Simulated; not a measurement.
**C2H9InSe: a short trajectory**

What does C2H9InSe do in its first 15 fs at constant energy, with the temperature set to 1500 K?

Method: r2SCAN/def2-SVP with D3(BJ) dispersion; program: unnamed code, Gaussian basis.

**1. The geometry**

An earlier PBE0-D4 in a triple-zeta def2 set relaxation fixed the geometry. In takes the def2 core potential; no spin-orbit term is included.

SMILES `[CH3][InH-]([CH3])[SeH2+]`, 13 atoms, charge 0, spin multiplicity 1.

Atoms are counted from 1 here; the program's logs count them from 0.

Bond lengths: C1–In2 2.168 Å, C1–H5 1.092 Å, C1–H6 1.091 Å, C1–H7 1.093 Å, In2–C3 2.170 Å, In2–Se4 3.009 Å, In2–H8 1.741 Å, C3–H9 1.093 Å, C3–H10 1.092 Å, C3–H11 1.092 Å, Se4–H12 1.468 Å, Se4–H13 1.468 Å. Angles: In2–C1–H5 111.2°, In2–C1–H6 111.3°, In2–C1–H7 109.7°, H5–C1–H6 108.9°, H5–C1–H7 107.8°, H6–C1–H7 107.8°, C1–In2–C3 119.3°, C1–In2–Se4 94.7°, C1–In2–H8 119.8°, C3–In2–Se4 95.5°, C3–In2–H8 119.2°, Se4–In2–H8 92.6°, In2–C3–H9 109.9°, In2–C3–H10 111.1°, In2–C3–H11 111.4°, H9–C3–H10 107.8°, H9–C3–H11 107.7°, H10–C3–H11 108.9° and more.

**2. Dynamics**

Input file in.yaml:

```yaml
crystal:
  periodic: [false, false, false]
  atoms:
    - {symbol: C, position_ang: [-1.308684, 1.557037, -0.766943]}
    - {symbol: In, position_ang: [-0.536571, -0.459082, -0.566174]}
    - {symbol: C, position_ang: [1.598408, -0.802165, -0.748088]}
    - {symbol: Se, position_ang: [-0.570452, -0.438556, 2.442762]}
    - {symbol: H, position_ang: [-0.608720, 2.290373, -0.361688]}
    - {symbol: H, position_ang: [-2.268922, 1.665710, -0.259784]}
    - {symbol: H, position_ang: [-1.461487, 1.789824, -1.823749]}
    - {symbol: H, position_ang: [-1.625156, -1.814799, -0.646647]}
    - {symbol: H, position_ang: [1.873516, -0.880061, -1.803032]}
    - {symbol: H, position_ang: [2.167407, 0.023321, -0.315332]}
    - {symbol: H, position_ang: [1.894844, -1.731411, -0.257864]}
    - {symbol: H, position_ang: [0.249166, -1.651194, 2.555807]}
    - {symbol: H, position_ang: [0.617048, 0.416404, 2.565632]}
basis:
  gaussian: {orbitals: def2-SVP}
hamiltonian: {xc: {name: r2SCAN}, dispersion: d3bj}
md: {timestep: 0.5 fs, n_steps: 30, ensemble: nve, temperature: 1500, initial_velocities: maxwell_boltzmann, seed: 975}
```

Started as:

```bash
$ dft run in.yaml --threads 4 --pin off --events-out ev --progress --plain --max-ram 11315MiB
```

The program printed, shortened:

```text
Warning: the engine holds no damping parameters fitted to this dispersion correction and functional, so the run takes those fitted to r2scan beside the three-body term, which d3bj leaves out (hamiltonian.dispersion, under Limitations)
Functional definition: r2SCAN
  name "r2SCAN"
  cite "Furness, Kaplan, Ning, Perdew & Sun, J. Phys. Chem. Lett. 11, 8208 (2020) doi:10.1021/acs.jpclett.0c02405"
  cite "Furness, Kaplan, Ning, Perdew & Sun, J. Phys. Chem. Lett. 11, 9248 (2020) doi:10.1021/acs.jpclett.0c03077"
  parent r2scan
[...]
1500 factors; their error is unknown
[...]
mean field -72734.29572543 eV, -2672.9360668330 hartree, gradient 2.2e-5 eV, S^2 0.000000; 0 other end points of the search recorded, 0 dependent functions left out
[...]
reference -72734.29574025 eV, -2672.9360673778 hartree; 38, 38 occupied and 93, 93 virtual orbitals, 1500 factors
md step     0: t =     0.00 fs  T =  1500.0 K  F+E_penalty+E_count = -72734.37919118 eV  E_kin = 2.132790 eV  conserved = -72732.24640120 eV  (29 SCF iters)
[...]
md step     7: t =     3.50 fs  T =   987.6 K  F+E_penalty+E_count = -72733.64544121 eV  E_kin = 1.404276 eV  conserved = -72732.24116510 eV  (30 SCF iters)
[...]
md step    14: t =     7.00 fs  T =   723.6 K  F+E_penalty+E_count = -72733.26638758 eV  E_kin = 1.028891 eV  conserved = -72732.23749706 eV  (30 SCF iters)
[...]
md step    21: t =    10.50 fs  T =  1104.1 K  F+E_penalty+E_count = -72733.81324086 eV  E_kin = 1.569904 eV  conserved = -72732.24333687 eV  (30 SCF iters)
[...]
md step    29: t =    14.50 fs  T =   947.0 K  F+E_penalty+E_count = -72733.58884186 eV  E_kin = 1.346459 eV  conserved = -72732.24238297 eV  (30 SCF iters)
[...]
md step    30: t =    15.00 fs  T =   971.9 K  F+E_penalty+E_count = -72733.62555028 eV  E_kin = 1.381837 eV  conserved = -72732.24371302 eV  (31 SCF iters)
Total energy: -72733.62556487 eV, -2672.9114388870 hartree
Atom 0 at    -1.464692     1.573601    -0.795498 Å, force     2.830454     0.498350    -0.024032 eV/Å
Atom 1 at    -0.540674    -0.434662    -0.512673 Å, force    -0.615697    -0.709530    -0.949430 eV/Å
Atom 2 at     1.697938    -0.967689    -0.693090 Å, force    -0.430772     2.082471    -0.192731 eV/Å
Atom 3 at    -0.553113    -0.452697     2.359506 Å, force     0.111154    -0.449567     0.154253 eV/Å
Atom 4 at    -0.995328     2.284318    -0.069418 Å, force    -0.428960    -0.370431     0.000094 eV/Å
Atom 5 at    -2.520197     1.521902    -0.646063 Å, force    -1.109777     0.130744    -0.248418 eV/Å
Atom 6 at    -1.072767     1.995873    -1.764898 Å, force    -0.933288    -0.483724     0.379158 eV/Å
Atom 7 at    -1.948496    -1.787434    -0.625701 Å, force     1.205222     0.829063     0.099396 eV/Å
Atom 8 at     2.176932    -1.220012    -1.663419 Å, force    -0.646059    -0.872312     0.449797 eV/Å
Atom 9 at     2.339693    -0.107199    -0.397320 Å, force    -0.527774     0.214354     0.119576 eV/Å
Atom 10 at     1.739512    -1.603389     0.174055 Å, force     0.568052    -1.347611     0.057295 eV/Å
Atom 11 at     0.489969    -1.528419     2.391928 Å, force    -0.254955     0.531890     0.057208 eV/Å
Atom 12 at     0.410334     0.653762     2.367595 Å, force     0.232400    -0.053697     0.097833 eV/Å
Dipole moment:     0.398480     0.170117     0.658213 e Å
```

It took 1.7 min on 4 threads of Arm Neoverse V1, shared host.

**3. Frames and traces**

Every 2 steps, with energies from the start:

| time (fs) | T (K) | potential (meV) | conserved (meV) | In2–H8 (Å) |
| --- | --- | --- | --- | --- |
| 0.0 | 1500 | 0.0 | 0.00 | 1.741 |
| 1.0 | 1350 | 216.5 | 3.41 | 1.684 |
| 2.0 | 1105 | 570.9 | 9.95 | 1.635 |
| 3.0 | 1000 | 718.5 | 7.54 | 1.602 |
| 4.0 | 970 | 757.6 | 4.29 | 1.590 |
| 5.0 | 884 | 881.2 | 5.80 | 1.601 |
| 6.0 | 775 | 1038.7 | 7.94 | 1.634 |
| 7.0 | 724 | 1112.8 | 8.90 | 1.682 |
| 8.0 | 771 | 1045.5 | 8.69 | 1.738 |
| 9.0 | 904 | 854.1 | 7.18 | 1.796 |
| 10.0 | 1056 | 635.8 | 4.46 | 1.851 |
| 11.0 | 1115 | 549.0 | 2.24 | 1.897 |
| 12.0 | 1017 | 692.0 | 4.72 | 1.931 |
| 13.0 | 882 | 888.4 | 10.26 | 1.953 |
| 14.0 | 903 | 855.5 | 6.98 | 1.962 |
| 15.0 | 972 | 753.6 | 2.69 | 1.956 |

Positions (Å) and forces (eV/Å) at 15.0 fs:

```xyz
13

C    -1.465    1.574   -0.795    2.830    0.498   -0.024
In   -0.541   -0.435   -0.513   -0.616   -0.710   -0.949
C     1.698   -0.968   -0.693   -0.431    2.082   -0.193
Se   -0.553   -0.453    2.360    0.111   -0.450    0.154
H    -0.995    2.284   -0.069   -0.429   -0.370    0.000
H    -2.520    1.522   -0.646   -1.110    0.131   -0.248
H    -1.073    1.996   -1.765   -0.933   -0.484    0.379
H    -1.948   -1.787   -0.626    1.205    0.829    0.099
H     2.177   -1.220   -1.663   -0.646   -0.872    0.450
H     2.340   -0.107   -0.397   -0.528    0.214    0.120
H     1.740   -1.603    0.174    0.568   -1.348    0.057
H     0.490   -1.528    2.392   -0.255    0.532    0.057
H     0.410    0.654    2.368    0.232   -0.054    0.098
```

**4. Summary of results**

| quantity | value |
| --- | --- |
| length | 30 steps of 0.5 fs |
| temperature, first and last frame | 1500, 972 K |
| temperature, second half | mean 945 K, from 734 to 1115 K |
| swing of the potential | 1113 meV |
| largest change of the conserved energy | 10.26 meV |
| range of In2–H8 | 1.590 to 1.962 Å |

In words: The conserved energy moves by 10.26 meV, 0.9 % of the potential's swing, so the step is short enough for this stretch. In2–H8 swings most, by 0.37 Å; no bond breaks. A run of 15 fs gives no averages.
